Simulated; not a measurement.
# TiO2 (rutile type): Wannier functions and tight-binding models

Aim: build maximally localised Wannier functions for TiO2 (rutile type) from several sets of trial orbitals, and check spreads and centres, and how well the models interpolate the bands. Plan: PBE, anion s p, 4×4×6; PBE, anion s p, 4×4×4; PBE, anion s p, 6×6×8; PBE, anion p, 4×4×6; PBE, metal d and anion p, 4×4×6; PBE, metal d and anion p, disentangled, 4×4×6; PBE, metal d, 4×4×6; r2SCAN, anion s p, 4×4×6; r2SCAN, metal d, 4×4×6; r2SCAN, metal d and anion p, 4×4×6 (level, trial orbitals, Wannier mesh).

Program: an electronic-structure code. Level of theory: plane waves, PAW. These are calculated values, not measurements.

1 further run of the same task is left out (it didn't finish).

## (1) The system as given

Symmetry: P4_2/mnm, No. 136, tetragonal system. The conventional cell has a = 4.597 Å, b = 4.597 Å, c = 2.953 Å, α = 90.00°, β = 90.00°, γ = 90.00°. Ti (site symmetry mmm) has 6 O at 1.95 to 1.98 Å as nearest neighbours. O (site symmetry m2m) has 3 Ti at 1.95 to 1.98 Å as nearest neighbours.

Coordinates:

```cif
data_structure
_symmetry_space_group_name_H-M 'P 1'
_symmetry_Int_Tables_number 1
_cell_length_a 4.5969
_cell_length_b 4.5969
_cell_length_c 2.9535
_cell_angle_alpha 90.000
_cell_angle_beta 90.000
_cell_angle_gamma 90.000
_cell_volume 62.41
loop_
_atom_site_label
_atom_site_type_symbol
_atom_site_fract_x
_atom_site_fract_y
_atom_site_fract_z
_atom_site_occupancy
Ti1 Ti 0.00000 0.00000 0.00000 1
Ti2 Ti 0.50000 0.50000 0.50000 1
O1 O 0.30464 0.30464 0.00000 1
O2 O 0.19536 0.80464 0.50000 1
O3 O 0.80464 0.19536 0.50000 1
O4 O 0.69536 0.69536 0.00000 1
```

Cell and atoms come from an earlier r2SCAN relaxation. No spin polarisation is used; should the compound be magnetic, its bands and low-energy spectrum would differ.

## (2) PBE, anion s p, 4×4×6

File input.yaml:

```yaml
crystal:
  lattice:
    - [4.5968535149, 0.0, 0.0]
    - [0.0, 4.5968535149, 0.0]
    - [0.0, 0.0, 2.9534912563]
  atoms:
    - { symbol: Ti, position: [0.0, 0.0, 0.0] }
    - { symbol: Ti, position: [0.5, 0.5, 0.5] }
    - { symbol: O, position: [0.3046432223, 0.3046432223, 0.0] }
    - { symbol: O, position: [0.1953567777, 0.8046432223, 0.5] }
    - { symbol: O, position: [0.8046432223, 0.1953567777, 0.5] }
    - { symbol: O, position: [0.6953567777, 0.6953567777, 0.0] }
kpoints:
  mp_grid: { grid: [4, 4, 6] }
  band_path:
    path:
      - [[0.0, 0.0, 0.0], [6.27798306609e-52, 0.5, 0.0], [0.5, 0.5, 0.0], [0.0, 0.0, 0.0], [0.0, 0.0, 0.5], [6.27798306609e-52, 0.5, 0.5], [0.5, 0.5, 0.5], [0.0, 0.0, 0.5]]
      - [[6.27798306609e-52, 0.5, 0.0], [6.27798306609e-52, 0.5, 0.5]]
      - [[0.5, 0.5, 0.0], [0.5, 0.5, 0.5]]
    npoints: 10
hamiltonian:
  xc: pbe
scf:
  occupations: { method: fixed }
  n_extra_bands: 6
output:
  forces: false
  stress: false
  eigenvalues: true
  wannier:
    kmesh: [4, 4, 6]
    projections: [{ species: O, l: s, shell: 2 }, { species: O, l: p, shell: 2 }]
    minimise: true
    write_hr: true
    conv_tol: 1.0e-08
    max_iter: 3000
  write_density: true
  write_potential: true
  elf: true
  volumetric_format: npy
```

Started as:

```bash
$ dft run input.yaml --threads 4 --pin off --max-ram 5529MiB --backend cpu --events-out ev --progress --plain --runs-dir out
```

After this run come: PBE, anion s p, 4×4×4; PBE, anion s p, 6×6×8; PBE, anion p, 4×4×6; PBE, metal d and anion p, 4×4×6; PBE, metal d and anion p, disentangled, 4×4×6; PBE, metal d, 4×4×6; r2SCAN, anion s p, 4×4×6; r2SCAN, metal d, 4×4×6; r2SCAN, metal d and anion p, 4×4×6.

**Question.** What will the summary of the whole plan be? Wanted: total spread, PBE, anion s p, 4×4×6; total spread, PBE, anion s p, 4×4×4; total spread, PBE, anion s p, 6×6×8; total spread, PBE, anion p, 4×4×6; total spread, PBE, metal d and anion p, 4×4×6; total spread, PBE, metal d and anion p, disentangled, 4×4×6; total spread, PBE, metal d, 4×4×6; total spread, r2SCAN, anion s p, 4×4×6; total spread, r2SCAN, metal d, 4×4×6.

As calculated:

| quantity | value |
| --- | --- |
| total spread, PBE, anion s p, 4×4×6 | 14.56 Å² over 16 functions |
| total spread, PBE, anion s p, 4×4×4 | 14.26 Å² over 16 functions |
| total spread, PBE, anion s p, 6×6×8 | 14.87 Å² over 16 functions |
| total spread, PBE, anion p, 4×4×6 | 14.34 Å² over 12 functions |
| total spread, PBE, metal d and anion p, 4×4×6 | 15.48 Å² over 22 functions |
| total spread, PBE, metal d and anion p, disentangled, 4×4×6 | 15.27 Å² over 22 functions |
| total spread, PBE, metal d, 4×4×6 | 15.34 Å² over 10 functions |
| total spread, r2SCAN, anion s p, 4×4×6 | 14.07 Å² over 16 functions |
| total spread, r2SCAN, metal d, 4×4×6 | 14.70 Å² over 10 functions |
| total spread, r2SCAN, metal d and anion p, 4×4×6 | 15.24 Å² over 22 functions |
| centres of the first set | 0.22 to 0.42 Å from the nearest atom |

With PBE, anion s p, 4×4×6 the 16 functions move off the atoms, with a mean spread of 0.91 Å²; 88 % of the total is gauge invariant. The total spread goes from 14.26 Å² on 4×4×4 to 14.87 Å² on 6×6×8: finite differences in k understate it on coarse meshes, while the largest miss of a band goes from 0.07 to 0.01 eV. On one set and mesh the functional gives 14.56 (PBE), 14.07 (r2SCAN) Å². The disentangled models miss some band by up to 0.1 eV, which may lie outside their frozen windows. The compound has a measured gap of 3.02 eV (optical; powder; “Optimizing Photoelectrochemical UV Imaging Photodetection: Construction of Anatase/Rutile Heterophase Homojunctions and Oxygen Vacancies Engineering in MOF-Derived TiO2”, 2024, pmc:11243629); with open d or f shells and no spin polarisation, the metallic result here does not describe the real solid.

The gaps are Kohn-Sham values of a semilocal functional, not quasiparticle or optical gaps. Such gaps usually fall short of the measured ones.

**Sources of the measured values.**

From “Optimizing Photoelectrochemical UV Imaging Photodetection: Construction of Anatase/Rutile Heterophase Homojunctions and Oxygen Vacancies Engineering in MOF-Derived TiO2”, 2024, pmc:11243629, for a powder of TiO2: band gap 3.02 eV (optical).

Cost: 10 timed runs behind this (inputs of 6 atoms) took 3.3 to 9.1 s of wall time each (median 6.1 s), on 4 threads of Intel Xeon Platinum 8259CL (Skylake/Cascade Lake). The hosts were shared with other jobs. The program was a development build.
